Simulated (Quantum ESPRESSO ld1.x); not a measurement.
# Pm in [Xe] 4f5 6s2: an all-electron calculation

Aim: the levels, the sizes of the orbitals and the parts of the energy of neutral promethium.

Method: Dirac Kohn-Sham, revPBE, spin-unpolarised, spherical densities, point nucleus; open shells fill j = l - 1/2 first. Code: Quantum ESPRESSO ld1.x 7.5.

### Step 1. The system

```
element       : promethium (Z = 61)
charge        : 0
electrons     : 61
configuration : [Xe] 4f5 6s2
```

### Step 2. Self-consistent calculation

File ld1.in:

```fortran
 &input
    zed=61.0,
    iswitch=1,
    rel=2,
    dft='REVPBE',
    config='[Xe] 4f5 6s2',
    rel_dist='energy',
    verbosity='high',
    lsmall=.true.,
    prefix='ld1',
    max_out_wfc=37,
    file_charge='ld1.rho',
 /
```

What does the calculation give?

**Answer**, as computed:

```
                        quantity                   value
                    total energy       -10027.46 hartree
exchange-correlation share of it                  2.29 %
                            −T/E                  1.0815
          highest occupied level        4f5/2, -2.220 eV
    most extended occupied level  6s1/2, <r> = 4.41 bohr
 radius at density 0.001 e/bohr³               5.33 bohr
    maxima of the radial density                       4
         ionisation energy, NIST         5.582 (exp.) eV
```

**Reading.** The radial density shows 4 maxima for 6 occupied principal shells; where shells overlap, one shows as a shoulder or not at all. Relativity lifts −T/E to 1.081. Minus the highest eigenvalue, 2.220 eV, is 40 % of the tabulated ionisation energy (5.582 eV); the potential of a semilocal functional falls off too fast, so its top eigenvalue is too shallow. Spin polarisation and multiplet splitting are left out.

**Sources of the measured values.**

NIST reports: ionisation energy of Pm 5.58187 eV.

Cost: the calculation behind this took 0.88 s on one thread (processor not recorded).
